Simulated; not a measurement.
# C₂H₁₁GaOSi: single points with varied inputs

How do the results and run time of C₂H₁₁GaOSi respond when the settings are drawn wide?

Computed with an electronic-structure code, Gaussian basis. Level: the settings change from run to run.

## Step 1: The geometry

The structure was relaxed beforehand with PBE0-D4 in a triple-zeta def2 set.

SMILES `[CH3][GaH-]([CH3])[OH+][SiH3]`, 16 atoms, charge 0, spin multiplicity 1.

Atoms are counted from 1 here; the program's logs count them from 0.

Bond lengths: C1–Ga2 1.977 Å, C1–H6 1.094 Å, C1–H7 1.093 Å, C1–H8 1.092 Å, Ga2–C3 1.985 Å, Ga2–O4 2.214 Å, Ga2–H9 1.594 Å, C3–H10 1.093 Å, C3–H11 1.094 Å, C3–H12 1.094 Å, O4–Si5 1.683 Å, O4–H13 0.960 Å, Si5–H14 1.480 Å, Si5–H15 1.486 Å, Si5–H16 1.475 Å. Angles: Ga2–C1–H6 110.3°, Ga2–C1–H7 111.6°, Ga2–C1–H8 111.4°, H6–C1–H7 107.5°, H6–C1–H8 107.4°, H7–C1–H8 108.5°, C1–Ga2–C3 120.4°, C1–Ga2–O4 100.4°, C1–Ga2–H9 118.6°, C3–Ga2–O4 96.1°, C3–Ga2–H9 118.1°, O4–Ga2–H9 90.4°, Ga2–C3–H10 112.1°, Ga2–C3–H11 110.2°, Ga2–C3–H12 111.8°, H10–C3–H11 107.1°, H10–C3–H12 108.7°, H11–C3–H12 106.8° and more.

## Step 2: MP2/def2-TZVP

Options: density fitting with def2-universal-jkfit, a point charge of 0.50 e beside it, correlated electrons set to outside_noble_gas, high accuracy.

Input file in.yaml:

```yaml
crystal:
  periodic: [false, false, false]
  atoms:
    - {symbol: C, position_ang: [-0.755726, -2.024967, -0.906133]}
    - {symbol: Ga, position_ang: [0.482461, -0.773191, -0.007234]}
    - {symbol: C, position_ang: [1.969699, 0.067019, -1.018297]}
    - {symbol: O, position_ang: [-0.784867, 1.038643, 0.096615]}
    - {symbol: Si, position_ang: [-1.119826, 1.619871, 1.639841]}
    - {symbol: H, position_ang: [-0.316462, -3.025964, -0.951121]}
    - {symbol: H, position_ang: [-0.968592, -1.713887, -1.931742]}
    - {symbol: H, position_ang: [-1.701570, -2.107014, -0.366256]}
    - {symbol: H, position_ang: [0.582213, -0.808445, 1.582763]}
    - {symbol: H, position_ang: [2.391247, 0.927281, -0.492236]}
    - {symbol: H, position_ang: [2.781904, -0.651751, -1.161236]}
    - {symbol: H, position_ang: [1.652815, 0.387355, -2.015370]}
    - {symbol: H, position_ang: [-0.540426, 1.681832, -0.573380]}
    - {symbol: H, position_ang: [0.128234, 1.958203, 2.360022]}
    - {symbol: H, position_ang: [-1.942102, 2.845371, 1.466349]}
    - {symbol: H, position_ang: [-1.882004, 0.557245, 2.321718]}
basis:
  gaussian: {orbitals: def2-TZVP, fitting: {mean_field: def2-universal-jkfit}, point_charges: [{charge: 0.50, position_ang: [7.117, -0.728, 0.848]}]}
hamiltonian: {xc: {name: HF}}
correlation: {method: mp2, electrons: outside_noble_gas}
accuracy: high
output: {forces: true}
```

On the command line:

```bash
$ dft run in.yaml --threads 4 --pin off --events-out ev --progress --plain --max-ram 11315MiB
```

What it wrote:

```text
Functional definition: HF
  name "HF"
  cite "Fock, Z. Phys. 61, 126 (1930) doi:10.1007/BF01340294"
  parent pbe
  exchange = exact_x
  correlation = 0
819 factors; integrals over basis functions are off by at most 8.8e-1 eV
mean field evaluation 1: about -64466.6743 eV, gradient 4.7e1 eV
mean field evaluation 2: about -64470.7625 eV, gradient 2.4e1 eV
mean field evaluation 4: about -64471.9363 eV, gradient 1.7e0 eV
mean field evaluation 8: about -64471.9432 eV, gradient 1.1e-8 eV
mean field -64471.94320804 eV, -2369.3002122430 hartree, gradient 1.1e-8 eV, S^2 0.000000; 0 other end points of the search recorded, 0 dependent functions left out
22 core orbitals not correlated, not the lowest: weight in the atoms' cores, before any rotation towards them, 0.991 or more for the frozen orbitals, at most 0.006 for the correlated occupied ones
reference -64471.94320804 eV, -2369.3002122430 hartree; 16, 16 occupied and 206, 206 virtual orbitals, 819 factors
second order -21.68450890 eV of doubles, -0.00000000 eV of singles
the calculation of the forces begins
Total energy: -64493.62771695 eV, -2370.0971032469 hartree
Atom 0 at    -0.755726    -2.024967    -0.906133 Å, force    -0.108648    -0.175343    -0.139965 eV/Å
Atom 1 at     0.482461    -0.773191    -0.007234 Å, force    -0.267638     0.076342     0.182951 eV/Å
Atom 2 at     1.969699     0.067019    -1.018297 Å, force     0.298119     0.122996    -0.151983 eV/Å
Atom 3 at    -0.784867     1.038643     0.096615 Å, force     0.098899    -0.344539    -0.009127 eV/Å
Atom 4 at    -1.119826     1.619871     1.639841 Å, force    -0.238430     0.260492     0.382143 eV/Å
Atom 5 at    -0.316462    -3.025964    -0.951121 Å, force    -0.052665     0.003647    -0.023418 eV/Å
Atom 6 at    -0.968592    -1.713887    -1.931742 Å, force    -0.014977    -0.038826     0.034310 eV/Å
Atom 7 at    -1.701570    -2.107014    -0.366256 Å, force     0.028408    -0.009171    -0.032861 eV/Å
Atom 8 at     0.582213    -0.808445     1.582763 Å, force     0.086815    -0.031576     0.143957 eV/Å
Atom 9 at     2.391247     0.927281    -0.492236 Å, force    -0.006143     0.012323    -0.035110 eV/Å
Atom 10 at     2.781904    -0.651751    -1.161236 Å, force     0.008896     0.009697    -0.046132 eV/Å
Atom 11 at     1.652815     0.387355    -2.015370 Å, force     0.053117    -0.005733     0.042643 eV/Å
Atom 12 at    -0.540426     1.681832    -0.573380 Å, force     0.022544     0.206142    -0.185833 eV/Å
Atom 13 at     0.128234     1.958203     2.360022 Å, force    -0.121218    -0.044413    -0.091669 eV/Å
Atom 14 at    -1.942102     2.845371     1.466349 Å, force     0.118604    -0.149055     0.025577 eV/Å
Atom 15 at    -1.882004     0.557245     2.321718 Å, force     0.113295     0.106960    -0.091506 eV/Å
Dipole moment:    -0.339600     0.614910    -0.014891 e Å
```

Run time: 12 s. Hardware: 4 threads of Arm Neoverse N1, shared host.

Largest force 0.520 eV/Å, dipole 3.37 D.

## Step 3: revPBE0/cc-pVTZ-DK

Options: charge +1, multiplicity 2, restricted open-shell orbitals, D3(BJ) with three-body dispersion.

Edit in.yaml of step 2 so:

```diff
@@ -20,6 +20,6 @@
 basis:
-  gaussian: {orbitals: def2-TZVP, fitting: {mean_field: def2-universal-jkfit}, point_charges: [{charge: 0.50, position_ang: [7.117, -0.728, 0.848]}]}
-hamiltonian: {xc: {name: HF}}
-correlation: {method: mp2, electrons: outside_noble_gas}
-accuracy: high
+  gaussian: {orbitals: cc-pVTZ-DK}
+total_charge: 1
+magnetization: {spin_polarized: false, initial_magnetization: 1}
+hamiltonian: {xc: {name: revPBE0}, dispersion: d3bjatm}
 output: {forces: true}
```

Same command.

What it wrote:

```text
Functional definition: revPBE0
  name "revPBE0"
  cite "Zhang & Yang, Phys. Rev. Lett. 80, 890 (1998) doi:10.1103/PhysRevLett.80.890"
  cite "Adamo & Barone, J. Chem. Phys. 110, 6158 (1999) doi:10.1063/1.478522"
  cite "Perdew, Burke & Ernzerhof, Phys. Rev. Lett. 77, 3865 (1996) doi:10.1103/PhysRevLett.77.3865"
  parameter a = 0.25
  parameter kappa = 1.245
  parameter beta = 0.06672455060314922
  exchange = (1 - a)*pbe_x(kappa = kappa, mu = beta*pi^2/3) + a*exact_x
  correlation = pbe_c(beta = beta)
1874 factors; their error is unknown
mean field evaluation 1: about -65057.8430 eV, gradient 1.0e2 eV
mean field evaluation 2: about -65028.3978 eV, gradient 1.5e2 eV
mean field evaluation 4: about -65076.8888 eV, gradient 2.4e1 eV
mean field evaluation 8: about -65079.2800 eV, gradient 2.6e0 eV
mean field evaluation 16: about -65079.5470 eV, gradient 9.8e-2 eV
mean field evaluation 32: about -65079.5470 eV, gradient 3.9e-5 eV
mean field evaluation 64: about -65048.9199 eV, gradient 8.7e1 eV
mean field -65079.54704272 eV, -2391.6292413187 hartree, gradient 1.7e-6 eV, S^2 0.750000; 4 other end points of the search recorded, 0 dependent functions left out
the calculation of the forces begins
reference -65079.54709364 eV, -2391.6292431898 hartree; 38, 37 occupied and 283, 284 virtual orbitals, 1874 factors
Total energy: -65080.22570219 eV, -2391.6541815943 hartree
Relativity: scalar
Atom 0 at    -0.755726    -2.024967    -0.906133 Å, force    -1.598485    -2.038454    -2.040127 eV/Å
Atom 1 at     0.482461    -0.773191    -0.007234 Å, force     0.492487     1.680331     2.462791 eV/Å
Atom 2 at     1.969699     0.067019    -1.018297 Å, force     0.853097     0.070729    -1.935853 eV/Å
Atom 3 at    -0.784867     1.038643     0.096615 Å, force     0.757982    -0.956731    -0.985491 eV/Å
Atom 4 at    -1.119826     1.619871     1.639841 Å, force    -0.576335     0.887127     1.225596 eV/Å
Atom 5 at    -0.316462    -3.025964    -0.951121 Å, force     0.613292     0.263997     0.309440 eV/Å
Atom 6 at    -0.968592    -1.713887    -1.931742 Å, force     0.364123     0.456500     0.104218 eV/Å
Atom 7 at    -1.701570    -2.107014    -0.366256 Å, force     0.283454     0.678015     0.679438 eV/Å
Atom 8 at     0.582213    -0.808445     1.582763 Å, force    -0.286529    -0.372958    -0.440149 eV/Å
Atom 9 at     2.391247     0.927281    -0.492236 Å, force    -0.602268    -0.036253     0.643919 eV/Å
Atom 10 at     2.781904    -0.651751    -1.161236 Å, force    -0.271333    -0.318029     0.157482 eV/Å
Atom 11 at     1.652815     0.387355    -2.015370 Å, force    -0.087648    -0.075256     0.106189 eV/Å
Atom 12 at    -0.540426     1.681832    -0.573380 Å, force    -0.153262     0.108052    -0.011587 eV/Å
Atom 13 at     0.128234     1.958203     2.360022 Å, force     0.106998    -0.110597    -0.101110 eV/Å
Atom 14 at    -1.942102     2.845371     1.466349 Å, force     0.051309    -0.085426    -0.085399 eV/Å
Atom 15 at    -1.882004     0.557245     2.321718 Å, force     0.053118    -0.151049    -0.089359 eV/Å
Dipole moment:     0.042959    -0.155525    -0.616059 e Å
```

Wall time 68 s (4 threads of Arm Neoverse N1, shared host); peak memory 1.8 GiB.

Largest force 3.297 eV/Å.

## Step 4: B3LYP5/aug-cc-pVTZ

Edit in.yaml of step 3 so:

```diff
@@ -20,6 +20,4 @@
 basis:
-  gaussian: {orbitals: cc-pVTZ-DK}
-total_charge: 1
-magnetization: {spin_polarized: false, initial_magnetization: 1}
-hamiltonian: {xc: {name: revPBE0}, dispersion: d3bjatm}
+  gaussian: {orbitals: aug-cc-pVTZ}
+hamiltonian: {xc: {name: B3LYP5}}
 output: {forces: true}
```

The command is unchanged.

What it wrote:

```text
Functional definition: B3LYP5
  name "B3LYP5"
  cite "Stephens, Devlin, Chabalowski & Frisch, J. Phys. Chem. 98, 11623 (1994) doi:10.1021/j100096a001"
  cite "Becke, Phys. Rev. A 38, 3098 (1988) doi:10.1103/PhysRevA.38.3098"
  cite "Lee, Yang & Parr, Phys. Rev. B 37, 785 (1988) doi:10.1103/PhysRevB.37.785"
  cite "Vosko, Wilk & Nusair, Can. J. Phys. 58, 1200 (1980) doi:10.1139/p80-159"
  parameter a0 = 0.2
  parameter ax = 0.72
  parameter ac = 0.81
  exchange = (1 - a0 - ax)*slater_x + ax*b88_x + a0*exact_x
  correlation = (1 - ac)*vwn5_c + ac*lyp_c
2142 factors; their error is unknown
mean field evaluation 1: about -64534.3142 eV, gradient 1.0e2 eV
mean field evaluation 2: about -64510.5054 eV, gradient 1.4e2 eV
mean field evaluation 4: about -64554.3431 eV, gradient 1.1e1 eV
mean field evaluation 8: about -64554.5746 eV, gradient 1.1e-1 eV
mean field evaluation 16: about -64554.7760 eV, gradient 3.1e-4 eV
mean field -64554.77604675 eV, -2372.3442629192 hartree, gradient 2.8e-5 eV, S^2 0.000000; 0 other end points of the search recorded, 0 dependent functions left out
the calculation of the forces begins
reference -64554.77644524 eV, -2372.3442775634 hartree; 38, 38 occupied and 462, 462 virtual orbitals, 2142 factors
Total energy: -64554.77644524 eV, -2372.3442775634 hartree
Atom 0 at    -0.755726    -2.024967    -0.906133 Å, force    -0.149043    -0.172994    -0.100499 eV/Å
Atom 1 at     0.482461    -0.773191    -0.007234 Å, force     0.073312    -0.090987     0.150835 eV/Å
Atom 2 at     1.969699     0.067019    -1.018297 Å, force     0.204689     0.078638    -0.114680 eV/Å
Atom 3 at    -0.784867     1.038643     0.096615 Å, force     0.027817    -0.042360    -0.263130 eV/Å
Atom 4 at    -1.119826     1.619871     1.639841 Å, force    -0.161375     0.210592     0.424897 eV/Å
Atom 5 at    -0.316462    -3.025964    -0.951121 Å, force    -0.022574     0.033946    -0.001974 eV/Å
Atom 6 at    -0.968592    -1.713887    -1.931742 Å, force     0.001662    -0.017286     0.037228 eV/Å
Atom 7 at    -1.701570    -2.107014    -0.366256 Å, force     0.032193    -0.006538    -0.031192 eV/Å
Atom 8 at     0.582213    -0.808445     1.582763 Å, force     0.017958    -0.028537    -0.028183 eV/Å
Atom 9 at     2.391247     0.927281    -0.492236 Å, force    -0.009678    -0.031672    -0.032351 eV/Å
Atom 10 at     2.781904    -0.651751    -1.161236 Å, force    -0.022876     0.030262     0.001488 eV/Å
Atom 11 at     1.652815     0.387355    -2.015370 Å, force     0.016141    -0.005642     0.038274 eV/Å
Atom 12 at    -0.540426     1.681832    -0.573380 Å, force    -0.003873     0.031044    -0.070916 eV/Å
Atom 13 at     0.128234     1.958203     2.360022 Å, force    -0.040349    -0.005118    -0.012705 eV/Å
Atom 14 at    -1.942102     2.845371     1.466349 Å, force     0.015441    -0.024448     0.014093 eV/Å
Atom 15 at    -1.882004     0.557245     2.321718 Å, force     0.020555     0.041101    -0.011185 eV/Å
Dipole moment:    -0.211105     0.572393    -0.018092 e Å
```

It took 50 s on 4 threads of Arm Neoverse N1, shared host; peak memory 3.4 GiB.

Largest force 0.501 eV/Å, dipole 2.93 D.

## Step 5: revPBE0/6-31G

Set apart from the defaults: high accuracy.

Edit in.yaml of step 4 so:

```diff
@@ -20,4 +20,5 @@
 basis:
-  gaussian: {orbitals: aug-cc-pVTZ}
-hamiltonian: {xc: {name: B3LYP5}}
+  gaussian: {orbitals: 6-31G}
+hamiltonian: {xc: {name: revPBE0}}
+accuracy: high
 output: {forces: true}
```

Launched as before.

What it wrote:

```text
Functional definition: revPBE0
  name "revPBE0"
  cite "Zhang & Yang, Phys. Rev. Lett. 80, 890 (1998) doi:10.1103/PhysRevLett.80.890"
  cite "Adamo & Barone, J. Chem. Phys. 110, 6158 (1999) doi:10.1063/1.478522"
  cite "Perdew, Burke & Ernzerhof, Phys. Rev. Lett. 77, 3865 (1996) doi:10.1103/PhysRevLett.77.3865"
  parameter a = 0.25
  parameter kappa = 1.245
  parameter beta = 0.06672455060314922
  exchange = (1 - a)*pbe_x(kappa = kappa, mu = beta*pi^2/3) + a*exact_x
  correlation = pbe_c(beta = beta)
2257 factors; integrals over basis functions are off by at most 6.3e-9 eV
mean field evaluation 1: about -64527.8186 eV, gradient 6.9e1 eV
mean field evaluation 2: about -64521.6695 eV, gradient 8.6e1 eV
mean field evaluation 4: about -64537.7816 eV, gradient 3.1e0 eV
mean field evaluation 8: about -64538.0732 eV, gradient 1.8e-1 eV
mean field evaluation 16: about -64538.0733 eV, gradient 2.5e-5 eV
mean field -64538.07326291 eV, -2371.7304469348 hartree, gradient 9.6e-8 eV, S^2 0.000000; 0 other end points of the search recorded, 0 dependent functions left out
the calculation of the forces begins
reference -64538.07326811 eV, -2371.7304471258 hartree; 38, 38 occupied and 53, 53 virtual orbitals, 2257 factors
Total energy: -64538.07326811 eV, -2371.7304471258 hartree
Atom 0 at    -0.755726    -2.024967    -0.906133 Å, force     0.171247    -0.023276     0.073590 eV/Å
Atom 1 at     0.482461    -0.773191    -0.007234 Å, force    -0.389945     0.300400    -0.206898 eV/Å
Atom 2 at     1.969699     0.067019    -1.018297 Å, force    -0.066910    -0.096469     0.067419 eV/Å
Atom 3 at    -0.784867     1.038643     0.096615 Å, force     0.859794    -0.912502    -1.733559 eV/Å
Atom 4 at    -1.119826     1.619871     1.639841 Å, force    -0.590541     0.481241     2.102718 eV/Å
Atom 5 at    -0.316462    -3.025964    -0.951121 Å, force     0.044870    -0.149492    -0.020348 eV/Å
Atom 6 at    -0.968592    -1.713887    -1.931742 Å, force    -0.025196     0.067379    -0.114437 eV/Å
Atom 7 at    -1.701570    -2.107014    -0.366256 Å, force    -0.105054     0.021414     0.075321 eV/Å
Atom 8 at     0.582213    -0.808445     1.582763 Å, force     0.050895    -0.039937     0.106704 eV/Å
Atom 9 at     2.391247     0.927281    -0.492236 Å, force     0.055063     0.112149     0.073768 eV/Å
Atom 10 at     2.781904    -0.651751    -1.161236 Å, force     0.108222    -0.094980    -0.011567 eV/Å
Atom 11 at     1.652815     0.387355    -2.015370 Å, force    -0.058853     0.044273    -0.118519 eV/Å
Atom 12 at    -0.540426     1.681832    -0.573380 Å, force     0.042138     0.047132    -0.664636 eV/Å
Atom 13 at     0.128234     1.958203     2.360022 Å, force     0.273054     0.106268     0.206486 eV/Å
Atom 14 at    -1.942102     2.845371     1.466349 Å, force    -0.205495     0.313713    -0.019503 eV/Å
Atom 15 at    -1.882004     0.557245     2.321718 Å, force    -0.163289    -0.177312     0.183461 eV/Å
Dipole moment:    -0.229826     0.714494     0.045684 e Å
```

It took 12 s on 4 threads of Arm Neoverse N1, shared host.

Largest force 2.236 eV/Å, dipole 3.61 D.

## Step 6: wB97X-V/x2c-TZVPPall

Options: density fitting with cc-pVTZ-jkfit.

Edit in.yaml of step 5 so:

```diff
@@ -20,5 +20,3 @@
 basis:
-  gaussian: {orbitals: 6-31G}
-hamiltonian: {xc: {name: revPBE0}}
-accuracy: high
-output: {forces: true}
+  gaussian: {orbitals: x2c-TZVPPall, fitting: {mean_field: cc-pVTZ-jkfit}}
+hamiltonian: {xc: {name: wB97X-V}}
```

Same command.

What it wrote:

```text
Functional definition: wB97X-V
  name "wB97X-V"
  cite "Mardirossian & Head-Gordon, Phys. Chem. Chem. Phys. 16, 9904 (2014) doi:10.1039/C3CP54374A"
  cite "Becke, J. Chem. Phys. 107, 8554 (1997) doi:10.1063/1.475007"
  cite "Vydrov & Van Voorhis, J. Chem. Phys. 133, 244103 (2010) doi:10.1063/1.3521275"
  parameter omega = 0.3/bohr
  parameter cx = 0.167
  parameter cx1 = 0.603
  parameter cx2 = 1.194
  parameter css0 = 0.556
  parameter css1 = -0.257
  parameter cos0 = 1.219
  parameter cos1 = -1.850
  parameter b = 6.0
  parameter c = 0.01
  exchange = spin_sum(e_x_unif_sr(omega)*poly(b97_u_x, 1 - cx, cx1, cx2)) + cx*exact_x_sr(omega) + exact_x_lr(omega)
  correlation = spin_sum(e_c_pw_same_spin*poly(b97_u_same, css0, css1))
      + integral(e_c_pw_opposite_spin*poly(b97_u_opposite, cos0, cos1)) + vv10(b, c)
895 factors; integrals over basis functions are off by at most 9.9e-1 eV
895 factors; integrals over basis functions are off by at most 4.5e-7 eV
mean field evaluation 1: about -65080.4111 eV, gradient 6.7e1 eV
mean field evaluation 2: about -65082.2170 eV, gradient 6.4e1 eV
mean field evaluation 4: about -65088.6690 eV, gradient 2.2e0 eV
mean field evaluation 8: about -65088.6945 eV, gradient 2.3e-1 eV
mean field evaluation 16: about -65088.6945 eV, gradient 7.4e-5 eV
mean field -65088.69454163 eV, -2391.9654057030 hartree, gradient 7.4e-5 eV, S^2 0.000000; 0 other end points of the search recorded, 0 dependent functions left out
reference -65088.69453896 eV, -2391.9654056051 hartree; 38, 38 occupied and 299, 299 virtual orbitals, 895 factors
Total energy: -65088.69453896 eV, -2391.9654056051 hartree
Relativity: scalar
```

Wall time 24 s (4 threads of Arm Neoverse N1, shared host); peak memory 1.5 GiB.

## Step 7: LC-wPBE/def2-TZVPP

This run has coordinates scaled by 1.05.

Input file in.yaml:

```yaml
crystal:
  periodic: [false, false, false]
  atoms:
    - {symbol: C, position_ang: [-0.793513, -2.126215, -0.951439]}
    - {symbol: Ga, position_ang: [0.506584, -0.811851, -0.007596]}
    - {symbol: C, position_ang: [2.068184, 0.070370, -1.069212]}
    - {symbol: O, position_ang: [-0.824110, 1.090575, 0.101446]}
    - {symbol: Si, position_ang: [-1.175818, 1.700864, 1.721834]}
    - {symbol: H, position_ang: [-0.332285, -3.177262, -0.998677]}
    - {symbol: H, position_ang: [-1.017021, -1.799581, -2.028330]}
    - {symbol: H, position_ang: [-1.786649, -2.212365, -0.384569]}
    - {symbol: H, position_ang: [0.611324, -0.848868, 1.661901]}
    - {symbol: H, position_ang: [2.510809, 0.973645, -0.516848]}
    - {symbol: H, position_ang: [2.920999, -0.684339, -1.219298]}
    - {symbol: H, position_ang: [1.735456, 0.406723, -2.116139]}
    - {symbol: H, position_ang: [-0.567447, 1.765924, -0.602049]}
    - {symbol: H, position_ang: [0.134646, 2.056113, 2.478023]}
    - {symbol: H, position_ang: [-2.039208, 2.987639, 1.539666]}
    - {symbol: H, position_ang: [-1.976105, 0.585107, 2.437804]}
basis:
  gaussian: {orbitals: def2-TZVPP}
hamiltonian: {xc: {name: LC-wPBE}}
output: {forces: true}
```

Same command.

What it wrote:

```text
Functional definition: LC-wPBE
  name "LC-wPBE"
  cite "Vydrov & Scuseria, J. Chem. Phys. 125, 234109 (2006) doi:10.1063/1.2409292"
  cite "Heyd & Scuseria, J. Chem. Phys. 120, 7274 (2004) doi:10.1063/1.1668634"
  cite "Ernzerhof & Perdew, J. Chem. Phys. 109, 3313 (1998) doi:10.1063/1.476928"
  cite "Perdew, Burke & Ernzerhof, Phys. Rev. Lett. 77, 3865 (1996) doi:10.1103/PhysRevLett.77.3865"
  parent pbe
  parameter omega = 0.4/bohr
  exchange = pbe_x_sr(omega) + exact_x_lr(omega)
  correlation = pbe_c
1816 factors; their error is unknown
610 factors; integrals over basis functions are off by at most 2.9e-5 eV
mean field evaluation 1: about -64539.1377 eV, gradient 6.6e1 eV
mean field evaluation 2: about -64540.0740 eV, gradient 6.7e1 eV
mean field evaluation 4: about -64547.0348 eV, gradient 2.4e0 eV
mean field evaluation 8: about -64547.0597 eV, gradient 2.8e-1 eV
mean field evaluation 16: about -64547.0121 eV, gradient 1.5e-4 eV
mean field -64547.01208644 eV, -2372.0589426405 hartree, gradient 7.7e-6 eV, S^2 0.000000; 0 other end points of the search recorded, 0 dependent functions left out
the calculation of the forces begins
reference -64547.01208645 eV, -2372.0589426409 hartree; 38, 38 occupied and 299, 299 virtual orbitals, 1816 factors
Total energy: -64547.01208645 eV, -2372.0589426409 hartree
Atom 0 at    -0.793513    -2.126215    -0.951439 Å, force    -0.159770    -0.215512    -0.143646 eV/Å
Atom 1 at     0.506584    -0.811851    -0.007596 Å, force     0.017226    -0.017779    -0.267861 eV/Å
Atom 2 at     2.068184     0.070370    -1.069212 Å, force     0.275310     0.071389    -0.198787 eV/Å
Atom 3 at    -0.824110     1.090575     0.101446 Å, force     0.397088     1.687700     0.194014 eV/Å
Atom 4 at    -1.175818     1.700864     1.721834 Å, force     0.092597    -0.146876    -0.711446 eV/Å
Atom 5 at    -0.332285    -3.177262    -0.998677 Å, force    -0.660427     1.548187     0.075892 eV/Å
Atom 6 at    -1.017021    -1.799581    -2.028330 Å, force     0.329649    -0.474045     1.594051 eV/Å
Atom 7 at    -1.786649    -2.212365    -0.384569 Å, force     1.469654     0.144170    -0.831229 eV/Å
Atom 8 at     0.611324    -0.848868     1.661901 Å, force    -0.081266     0.036935    -1.156689 eV/Å
Atom 9 at     2.510809     0.973645    -0.516848 Å, force    -0.671112    -1.325977    -0.806427 eV/Å
Atom 10 at     2.920999    -0.684339    -1.219298 Å, force    -1.260178     1.093192     0.229745 eV/Å
Atom 11 at     1.735456     0.406723    -2.116139 Å, force     0.481696    -0.486125     1.544786 eV/Å
Atom 12 at    -0.567447     1.765924    -0.602049 Å, force    -0.571984    -1.429820     1.678859 eV/Å
Atom 13 at     0.134646     2.056113     2.478023 Å, force    -1.084885    -0.325350    -0.673104 eV/Å
Atom 14 at    -2.039208     2.987639     1.539666 Å, force     0.724089    -1.083734     0.128249 eV/Å
Atom 15 at    -1.976105     0.585107     2.437804 Å, force     0.702314     0.923646    -0.656407 eV/Å
Dipole moment:    -0.227217     0.614468     0.035793 e Å
```

Run time: 12 s. Hardware: 4 threads of Arm Neoverse N1, shared host; peak memory 0.86 GiB.

Largest force 2.278 eV/Å, dipole 3.15 D.

(Part 1 of 2 ends here.)
